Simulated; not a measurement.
# TiO2: W on a Ti site

Aim: put W on a Ti site into a supercell of TiO2 (Pbcn host), relax it, and see where its spin, its levels and any extra charge sit.

Method: DFT PBE, scalar-relativistic, plane waves, PAW.

## (1) Starting point

Symmetry: Pbcn, No. 60, orthorhombic system. Conventional cell: a = 4.515 Å, b = 5.497 Å, c = 4.939 Å, α = 90.00°, β = 90.00°, γ = 90.00°. Around Ti (site symmetry 2) lie 6 O at 1.89 to 2.05 Å. O (site symmetry 1) is surrounded by 3 Ti at 1.89 to 2.05 Å.

Structure file:

```
CELL_PARAMETERS angstrom
-4.51500 5.49700 4.93900
4.51500 -5.49700 4.93900
4.51500 5.49700 -4.93900
ATOMIC_POSITIONS crystal
Ti 0.21050 0.12500 0.08550
Ti 0.71050 0.62500 0.08550
Ti 0.71050 0.12500 0.58550
Ti 0.21050 0.62500 0.58550
Ti 0.03950 0.12500 0.41450
Ti 0.53950 0.62500 0.41450
Ti 0.53950 0.12500 0.91450
Ti 0.03950 0.62500 0.91450
Ti 0.78950 0.37500 0.41450
Ti 0.28950 0.87500 0.41450
Ti 0.28950 0.37500 0.91450
Ti 0.78950 0.87500 0.91450
Ti 0.96050 0.37500 0.08550
Ti 0.46050 0.87500 0.08550
Ti 0.46050 0.37500 0.58550
Ti 0.96050 0.87500 0.58550
O 0.39400 0.34900 0.33100
O 0.89400 0.84900 0.33100
O 0.89400 0.34900 0.83100
O 0.39400 0.84900 0.83100
O 0.01800 0.06300 0.16900
O 0.51800 0.56300 0.16900
O 0.51800 0.06300 0.66900
O 0.01800 0.56300 0.66900
O 0.85600 0.18700 0.45500
O 0.35600 0.68700 0.45500
O 0.35600 0.18700 0.95500
O 0.85600 0.68700 0.95500
O 0.73200 0.40100 0.04500
O 0.23200 0.90100 0.04500
O 0.23200 0.40100 0.54500
O 0.73200 0.90100 0.54500
O 0.60600 0.15100 0.16900
O 0.10600 0.65100 0.16900
O 0.10600 0.15100 0.66900
O 0.60600 0.65100 0.66900
O 0.98200 0.43700 0.33100
O 0.48200 0.93700 0.33100
O 0.48200 0.43700 0.83100
O 0.98200 0.93700 0.83100
O 0.14400 0.31300 0.04500
O 0.64400 0.81300 0.04500
O 0.64400 0.31300 0.54500
O 0.14400 0.81300 0.54500
O 0.26800 0.09900 0.45500
O 0.76800 0.59900 0.45500
O 0.76800 0.09900 0.95500
O 0.26800 0.59900 0.95500
```

The runs take a perfect supercell of 48 atoms; the defect goes to fractional position (0.210, 0.125, 0.086).

## (2) The perfect supercell

Contents of input.yaml:

```yaml
crystal:
  lattice:
    - [-4.515, 5.497, 4.939]
    - [4.515, -5.497, 4.939]
    - [4.515, 5.497, -4.939]
  atoms:
    - { symbol: Ti, position: [0.2105, 0.125, 0.0855] }
    - { symbol: Ti, position: [0.7105, 0.625, 0.0855] }
    - { symbol: Ti, position: [0.7105, 0.125, 0.5855] }
    - { symbol: Ti, position: [0.2105, 0.625, 0.5855] }
    - { symbol: Ti, position: [0.0395, 0.125, 0.4145] }
    - { symbol: Ti, position: [0.5395, 0.625, 0.4145] }
    - { symbol: Ti, position: [0.5395, 0.125, 0.9145] }
    - { symbol: Ti, position: [0.0395, 0.625, 0.9145] }
    - { symbol: Ti, position: [0.7895, 0.375, 0.4145] }
    - { symbol: Ti, position: [0.2895, 0.875, 0.4145] }
    - { symbol: Ti, position: [0.2895, 0.375, 0.9145] }
    - { symbol: Ti, position: [0.7895, 0.875, 0.9145] }
    - { symbol: Ti, position: [0.9605, 0.375, 0.0855] }
    - { symbol: Ti, position: [0.4605, 0.875, 0.0855] }
    - { symbol: Ti, position: [0.4605, 0.375, 0.5855] }
    - { symbol: Ti, position: [0.9605, 0.875, 0.5855] }
    - { symbol: O, position: [0.394, 0.349, 0.331] }
    - { symbol: O, position: [0.894, 0.849, 0.331] }
    - { symbol: O, position: [0.894, 0.349, 0.831] }
    - { symbol: O, position: [0.394, 0.849, 0.831] }
    - { symbol: O, position: [0.018, 0.063, 0.169] }
    - { symbol: O, position: [0.518, 0.563, 0.169] }
    - { symbol: O, position: [0.518, 0.063, 0.669] }
    - { symbol: O, position: [0.018, 0.563, 0.669] }
    - { symbol: O, position: [0.856, 0.187, 0.455] }
    - { symbol: O, position: [0.356, 0.687, 0.455] }
    - { symbol: O, position: [0.356, 0.187, 0.955] }
    - { symbol: O, position: [0.856, 0.687, 0.955] }
    - { symbol: O, position: [0.732, 0.401, 0.045] }
    - { symbol: O, position: [0.232, 0.901, 0.045] }
    - { symbol: O, position: [0.232, 0.401, 0.545] }
    - { symbol: O, position: [0.732, 0.901, 0.545] }
    - { symbol: O, position: [0.606, 0.151, 0.169] }
    - { symbol: O, position: [0.106, 0.651, 0.169] }
    - { symbol: O, position: [0.106, 0.151, 0.669] }
    - { symbol: O, position: [0.606, 0.651, 0.669] }
    - { symbol: O, position: [0.982, 0.437, 0.331] }
    - { symbol: O, position: [0.482, 0.937, 0.331] }
    - { symbol: O, position: [0.482, 0.437, 0.831] }
    - { symbol: O, position: [0.982, 0.937, 0.831] }
    - { symbol: O, position: [0.144, 0.313, 0.045] }
    - { symbol: O, position: [0.644, 0.813, 0.045] }
    - { symbol: O, position: [0.644, 0.313, 0.545] }
    - { symbol: O, position: [0.144, 0.813, 0.545] }
    - { symbol: O, position: [0.268, 0.099, 0.455] }
    - { symbol: O, position: [0.768, 0.599, 0.455] }
    - { symbol: O, position: [0.768, 0.099, 0.955] }
    - { symbol: O, position: [0.268, 0.599, 0.955] }
basis:
  ecutwfc: 420
  fft_grid_basis: typed
kpoints:
  mp_grid: { grid: [2, 2, 2] }
hamiltonian:
  xc: pbe
  pseudopotentials: { kind: paw }
scf:
  occupations: { method: gaussian, width: 0.05 }
output:
  forces: true
  stress: false
  eigenvalues: true
  bader: false
  write_density: true
  volumetric_format: npy
```

Launch:

```console
$ dft run input.yaml --threads 4 --pin off --max-ram 10240MiB --backend cpu --events-out ev --progress --plain --runs-dir out
```

What it wrote, cut to the lines that bear on the results:

```text
Warning: RAYON_NUM_THREADS=4 ignored (pool sized by the plan → 4); use --threads N
[...]
Pseudopotentials: kind: paw
Pseudopotential: Ti, paw, valence charge 12, recommended cutoff 420 eV (normal), Ti.paw
Pseudopotential: O, paw, valence charge 6, recommended cutoff 420 eV (normal), O.paw
Functional definition: PBE
[...]
Crystal: 48 atoms, lattice volume = 490.323 Å³
Basis set: ecut = 420 eV, 9621 PW (Γ), exchange–correlation on 120×120×120 points (8 copies of the dense FFT grid, shifted against one another)
Bands: 240, of which v1, the nominal top of the filled ones, is band 192 counted from 1 (191 counted from 0)
Symmetry: 32 space group operations
Space group: Pbcn (ITA 60), of the structure as read, at distance tolerance 7.9e-5 Å
[...]
SCF iter   7: F=-58217.639517 eV  HF=-58217.639517 eV  |F-HF|=2.30e-8  |Δ(HF+E_count)|=   2.63e-7  Δρ=2.68e-6  dr2=3.97e-8  ethr=2.60e-11  ⟨swp⟩=7.8  Hψ=4035  notcnv=0
[...]
SCF converged after 7 iterations
Free energy (F): -58217.639517 eV
[...]
E sigma→0 (E₀):  -58217.639517 eV
Fermi energy:    10.479556 eV
[...]
--- Forces (eV/Å), atoms counted from 1 ---
  atom   1  Ti    -0.00000000     0.09253022     0.00000000
  atom   2  Ti     0.00000000     0.09253022     0.00000000
  atom   3  Ti     0.00000000     0.09253022    -0.00000000
  atom   4  Ti    -0.00000000     0.09253022     0.00000000
  atom   5  Ti     0.00000000    -0.09253022    -0.00000000
  atom   6  Ti    -0.00000000    -0.09253022     0.00000000
  atom   7  Ti     0.00000000    -0.09253022     0.00000000
  atom   8  Ti     0.00000000    -0.09253022     0.00000000
[...]
--- Band table (eV; the first three rows and the last of 5) ---
[...]
```

It took 5.2 s on 4 threads of Intel Xeon 6975P-C (Granite Rapids), shared host; peak memory 2.6 GiB.

## (3) Relaxing the defect cell

Atoms within 3.2 Å of the site are nudged at random by about 0.03 Å, and the nearest get small starting moments, so that symmetry and spin can break.

Changes to input.yaml since step 2:

```diff
@@ -6,3 +6,3 @@
   atoms:
-    - { symbol: Ti, position: [0.2105, 0.125, 0.0855] }
+    - { symbol: W, position: [0.2145866364, 0.1255286174, 0.0858093788], spin: 0.5 }
     - { symbol: Ti, position: [0.7105, 0.625, 0.0855] }
@@ -16,4 +16,4 @@
     - { symbol: Ti, position: [0.2895, 0.875, 0.4145] }
-    - { symbol: Ti, position: [0.2895, 0.375, 0.9145] }
-    - { symbol: Ti, position: [0.7895, 0.875, 0.9145] }
+    - { symbol: Ti, position: [0.2914173006, 0.3778788848, 0.9124452682] }
+    - { symbol: Ti, position: [0.7920398102, 0.8797967135, 0.9183029253] }
     - { symbol: Ti, position: [0.9605, 0.375, 0.0855] }
@@ -22,3 +22,3 @@
     - { symbol: Ti, position: [0.9605, 0.875, 0.5855] }
-    - { symbol: O, position: [0.394, 0.349, 0.331] }
+    - { symbol: O, position: [0.3940769241, 0.348968224, 0.3257074669], spin: 0.5 }
     - { symbol: O, position: [0.894, 0.849, 0.331] }
@@ -26,3 +26,3 @@
     - { symbol: O, position: [0.394, 0.849, 0.831] }
-    - { symbol: O, position: [0.018, 0.063, 0.169] }
+    - { symbol: O, position: [0.011191921, 0.0544354613, 0.162724334], spin: 0.5 }
     - { symbol: O, position: [0.518, 0.563, 0.169] }
@@ -32,6 +32,6 @@
     - { symbol: O, position: [0.356, 0.687, 0.455] }
-    - { symbol: O, position: [0.356, 0.187, 0.955] }
+    - { symbol: O, position: [0.3478653946, 0.1839257137, 0.9485851827], spin: 0.5 }
     - { symbol: O, position: [0.856, 0.687, 0.955] }
     - { symbol: O, position: [0.732, 0.401, 0.045] }
-    - { symbol: O, position: [0.232, 0.901, 0.045] }
+    - { symbol: O, position: [0.2344196785, 0.9027863519, 0.0471928063], spin: 0.5 }
     - { symbol: O, position: [0.232, 0.401, 0.545] }
@@ -45,4 +45,4 @@
     - { symbol: O, position: [0.482, 0.437, 0.831] }
-    - { symbol: O, position: [0.982, 0.937, 0.831] }
-    - { symbol: O, position: [0.144, 0.313, 0.045] }
+    - { symbol: O, position: [0.9871306418, 0.9395008035, 0.8308920981] }
+    - { symbol: O, position: [0.1409657225, 0.3126854936, 0.0447003133] }
     - { symbol: O, position: [0.644, 0.813, 0.045] }
@@ -54,2 +54,4 @@
     - { symbol: O, position: [0.268, 0.599, 0.955] }
+magnetization:
+  spin_polarized: true
 basis:
@@ -67,5 +69,10 @@
   stress: false
-  eigenvalues: true
+  eigenvalues: false
   bader: false
-  write_density: true
+  write_density: false
   volumetric_format: npy
+  populations: true
+relax:
+  adjacent_minimum: "off"
+  max_steps: 30
+  f_tol: 0.05
```

Launch:

```console
$ dft run input.yaml --threads 4 --pin off --max-ram 10240MiB --backend cpu --events-out ev --progress --plain --runs-dir out
```

What it wrote:

```text
settings of this run that can trade accuracy for cost: output.eigenvalues: false. Do not mix this run's numbers with those of runs without the same settings; the input reference describes each key
Warning: RAYON_NUM_THREADS=4 ignored (pool sized by the plan → 4); use --threads N
Engine: dft, x86_64-unknown-linux-gnu
[... 1 set-up line as earlier in the session ...]
Pseudopotential: W, paw, valence charge 14, recommended cutoff 420 eV (normal), W.paw
[... 3 set-up lines as earlier in the session ...]
  parameter kappa = 0.804
  parameter beta = 0.06672455060314922
  exchange = pbe_x(kappa = kappa, mu = beta*pi^2/3)
  correlation = pbe_c(beta = beta)
Crystal: 48 atoms, lattice volume = 490.323 Å³
Basis set: ecut = 420 eV, 9621 PW (Γ), exchange–correlation on 120×120×120 points (8 copies of the dense FFT grid, shifted against one another)
Bands: 243, of which v1, the nominal top of the filled ones, is band 193 counted from 1 (192 counted from 0)
Symmetry: 1 space group operations
Space group: P1 (ITA 1), of the structure as read, at distance tolerance 7.9e-5 Å
Magnetic group: BNS 1.1 (UNI 1), of the structure as read, at distance tolerance 7.9e-5 Å
k-points: 8
Non-local potential: W, projectors of the file, l = 0: 3, l = 1: 2, l = 2: 2, l = 3: 1
Non-local potential: Ti, projectors of the file, l = 0: 3, l = 1: 2, l = 2: 3, l = 3: 1
Non-local potential: O, projectors of the file, l = 0: 2, l = 1: 2, l = 2: 1
PAW form: soft (Blöchl's): semilocal exchange-correlation on the pseudo side does not see the compensation charge
PAW one-centre angular grid: W, 590 points (default); XC on 64 Gauss nodes
PAW one-centre angular grid: Ti, 590 points (default); XC on 64 Gauss nodes
PAW one-centre angular grid: O, 110 points (default); XC on 64 Gauss nodes
Initial density: superposition of atomic densities (chi_scale 0.1, normalization cell, long waves kept (reshape's long-wave potential 0.18 eV rms))
Starting moments: Σ|m| = 2.5 μB on 5 of 48 sites
Initial wavefunctions: pseudopotential atomic-orbital guess
Functional: x = pbe(κ = 0.804, μ = 0.2195149727645171), c = pbe(β = 0.06672455060314922)
SCF iter   1: F=—  HF=-66097.405406 eV  |F-HF|=—  |Δ(HF+E_count)|=         —  Δρ=4.40e-2 (↑4.40e-2 ↓3.86e-2)  dr2=7.95e1  dr2_m=4.48e-1  M=0.156 μB ∫|m|=1.048 μB  β_m=0.30  ethr=3.10e-3  ⟨swp⟩=4.9  Hψ=13727  notcnv=0  defer=16
Mixer restart at iter 1: flushing history
preconditioner: auto → Kerker (q_TF=auto, 2.622 Å⁻¹)  [metal: Δε(μ)=0.017 eV  Ē_g=9.781 eV  σ=0.050 eV  W_gap=0.19  n_scr=154 (ndim 8)  ℏωp=26.9 eV  f_vac=0.000  D(μ)=28.44/eV (n_scr^D=284)]
spin=Collinear: Kerker preconditioning applied to the charge; magnetization (m = ρ↑ − ρ↓) channel mixes plain (no charge-response kernel on spin).
SCF iter   2: F=—  HF=-66095.213707 eV  |F-HF|=—  |Δ(HF+E_count)|=    2.19e0  Δρ=2.93e-2 (↑2.93e-2 ↓2.70e-2)  dr2=3.90e1  dr2_m=3.27e-1  M=0.114 μB ∫|m|=0.679 μB  β_m=0.55  ethr=3.10e-3  ⟨swp⟩=3.0  Hψ=7746  notcnv=0  defer=509
SCF iter   3: F=—  HF=-66098.553618 eV  |F-HF|=—  |Δ(HF+E_count)|=    3.34e0  Δρ=2.22e-2 (↑2.20e-2 ↓2.22e-2)  dr2=1.86e1  dr2_m=3.86e-2  M=-0.074 μB ∫|m|=0.263 μB  β_m=0.49  ethr=3.10e-3  ⟨swp⟩=5.2  Hψ=10608  notcnv=0  defer=546
SCF iter   4: F=—  HF=-66097.386611 eV  |F-HF|=—  |Δ(HF+E_count)|=    1.17e0  Δρ=1.04e-2 (↑1.03e-2 ↓1.04e-2)  dr2=2.64e0  dr2_m=5.83e-3  M=-0.036 μB ∫|m|=0.153 μB  β_m=0.51  ethr=3.10e-3  ⟨swp⟩=3.7  Hψ=7180  notcnv=0  defer=557
SCF iter   5: F=—  HF=-66097.764445 eV  |F-HF|=—  |Δ(HF+E_count)|=   3.78e-1  Δρ=6.23e-3 (↑6.09e-3 ↓6.23e-3)  dr2=9.08e-1  dr2_m=1.78e-3  M=-0.029 μB ∫|m|=0.114 μB  β_m=0.69  ethr=6.83e-4  ⟨swp⟩=3.5  Hψ=7454  notcnv=0  defer=545
SCF iter   6: F=—  HF=-66098.252034 eV  |F-HF|=—  |Δ(HF+E_count)|=   4.88e-1  Δρ=3.65e-3 (↑3.65e-3 ↓3.62e-3)  dr2=3.64e-1  dr2_m=9.12e-4  M=-0.003 μB ∫|m|=0.108 μB  β_m=0.82  ethr=2.35e-4  ⟨swp⟩=3.9  Hψ=7639  notcnv=0  defer=543
[... 119 lines left out ...]
    - { symbol: O, position: [0.899464712803082, 0.34383570101571703, 0.8245102008813505] }
    - { symbol: O, position: [0.39983647374573045, 0.8433336992530448, 0.826256998780944] }
    - { symbol: O, position: [0.02152842909851043, 0.07606204538688029, 0.17931377799825907] }
    - { symbol: O, position: [0.5176466692522464, 0.572344655805708, 0.17291467497967242] }
    - { symbol: O, position: [0.5186857869354409, 0.07349902617366022, 0.6723451612716566] }
    - { symbol: O, position: [0.018899451084341774, 0.5759440812307915, 0.6745567444823826] }
    - { symbol: O, position: [0.8490402328457052, 0.1763545117563634, 0.44483444246534104] }
    - { symbol: O, position: [0.3488862041029286, 0.6741044831088547, 0.44272427127596115] }
    - { symbol: O, position: [0.3535337200852954, 0.1737501632340941, 0.9451988257702585] }
    - { symbol: O, position: [0.8507129427429246, 0.6775677365606421, 0.9449732680779985] }
    - { symbol: O, position: [0.7324894306492333, 0.4063539436155166, 0.05593166620073051] }
    - { symbol: O, position: [0.2307341986851027, 0.9091243316246397, 0.054036550390311744] }
    - { symbol: O, position: [0.2331261264916867, 0.40671902199873083, 0.556235549946575] }
    - { symbol: O, position: [0.730900322064415, 0.9061167894664035, 0.5553418213978707] }
    - { symbol: O, position: [0.5998779866115858, 0.1545304724776514, 0.17392045726042388] }
    - { symbol: O, position: [0.10085735620204658, 0.6565716528388201, 0.17396644268602854] }
    - { symbol: O, position: [0.10113584138143683, 0.1556070764182063, 0.6770554434136398] }
    - { symbol: O, position: [0.5988867692287732, 0.6548807372062599, 0.6725656189356899] }
    - { symbol: O, position: [0.9805386999621528, 0.42553449968608814, 0.3260771521914866] }
    - { symbol: O, position: [0.48056431760723994, 0.9254268054392896, 0.32439706815579056] }
    - { symbol: O, position: [0.4824909052402543, 0.4261896638385585, 0.8270728671720403] }
    - { symbol: O, position: [0.9824355304682555, 0.9271821085918397, 0.8242557721622008] }
    - { symbol: O, position: [0.14739215892699192, 0.3229906836852863, 0.0551155096109643] }
    - { symbol: O, position: [0.6510224994014205, 0.8237131115932872, 0.05609384522085868] }
    - { symbol: O, position: [0.6493602016131081, 0.3246653083545758, 0.5549377700848284] }
    - { symbol: O, position: [0.15085573847209574, 0.8244262668931085, 0.5547285067937484] }
    - { symbol: O, position: [0.26980142071635005, 0.09560300267138157, 0.44523838098073076] }
    - { symbol: O, position: [0.7677769103691435, 0.593508917255734, 0.4441170667652476] }
    - { symbol: O, position: [0.7716959818132252, 0.0943677898758917, 0.9452406708223031] }
    - { symbol: O, position: [0.2679279190809153, 0.595080999700089, 0.9437716509187943] }
--- Löwdin populations: 48 sites ---
  site symbol       q [e]    m [muB]
     0      W     12.2875     0.6337
     1     Ti     10.6506     0.0491
     2     Ti     10.6513     0.0400
     3     Ti     10.6601     0.0963
     4     Ti     10.6672     0.1671
     5     Ti     10.6629     0.0987
     6     Ti     10.6675     0.1672
     7     Ti     10.6629     0.0984
     8     Ti     10.6519     0.0325
     9     Ti     10.6518     0.0323
    10     Ti     10.6635     0.0852
    11     Ti     10.6633     0.0859
    12     Ti     10.6554     0.0682
    13     Ti     10.6579     0.0720
    14     Ti     10.6580     0.0722
    15     Ti     10.6554     0.0684
    16      O      6.6360    -0.0116
    17      O      6.6383    -0.0026
    18      O      6.6330    -0.0029
    19      O      6.6432    -0.0072
    20      O      6.6416    -0.0005
    21      O      6.6517    -0.0040
    22      O      6.6429    -0.0049
    23      O      6.6435    -0.0062
    24      O      6.6427    -0.0049
    25      O      6.6435    -0.0062
    26      O      6.6413    -0.0005
    27      O      6.6518    -0.0040
    28      O      6.6385    -0.0026
    29      O      6.6361    -0.0115
    30      O      6.6431    -0.0072
    31      O      6.6329    -0.0029
    32      O      6.6453    -0.0033
    33      O      6.6424    -0.0017
    34      O      6.6454    -0.0017
    35      O      6.6410    -0.0053
    36      O      6.6383    -0.0033
    37      O      6.6437    -0.0013
    38      O      6.6299    -0.0028
    39      O      6.6593     0.0014
    40      O      6.6593     0.0014
    41      O      6.6300    -0.0029
    42      O      6.6436    -0.0013
    43      O      6.6385    -0.0033
    44      O      6.6453    -0.0033
    45      O      6.6423    -0.0017
    46      O      6.6452    -0.0017
    47      O      6.6408    -0.0052
  spilling = 0.003322 (of n_electrons = 386.000000)
settings of this run that can trade accuracy for cost: output.eigenvalues: false. Do not mix this run's numbers with those of runs without the same settings; the input reference describes each key
```

It took 3.1 min on 4 threads of Intel Xeon 6975P-C (Granite Rapids), shared host; peak memory 3.4 GiB.

```tsv
step	energy from step 1 (eV)	largest force component (eV/Å)
1	0.000	1.549
2	-0.972	0.767
3	-1.113	0.359
4	-1.160	0.174
5	-1.173	0.032
6	-1.173	0.032
```

(Continued in part 2 of 4.)
